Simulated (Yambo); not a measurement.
The system is Si.

```
CELL_PARAMETERS angstrom
0.00000 2.75767 2.75767
2.75767 0.00000 2.75767
2.75767 2.75767 0.00000
ATOMIC_POSITIONS crystal
Si 0.50000 0.50000 0.50000
Si 0.75000 0.75000 0.75000
```

The cell isn't the ideal one: cell stretched.

Base run:

* Program: Yambo 5.3.0
* Functional: PBEsol
* Potentials or basis: PseudoDojo 0.4.1 SR PBEsol standard
* Cutoff: 490 eV
* Density cutoff: 1959 eV
* k mesh: 6 × 6 × 6
* Occupations: fixed
* Spin: no spin polarisation

Its results: band gap on the k mesh, mean-field level 0.68 eV, indirect (least direct gap 2.46 eV).

Task: The run is repeated on the same cell with these changes: functional from PBEsol to PBE; potentials or basis from PseudoDojo 0.4.1 SR PBEsol standard to PseudoDojo 0.4.1 SR PBE standard. What comes out?

Result: Band gap on the k mesh, mean-field level 0.79 eV, indirect (least direct gap 2.53 eV).

Caveats: this k mesh misses the band edges, so its gaps are larger than the crystal's.

Cost: of two timed runs behind this (inputs of 2 atoms), the shorter took 5.5 s of wall time and the longer 6.7 s, on one thread of Intel Xeon 6975P-C (Granite Rapids) or Intel Xeon Platinum 8488C (Sapphire Rapids). The hosts were shared, so the times are rough. The ground-state runs before Yambo's aren't counted.
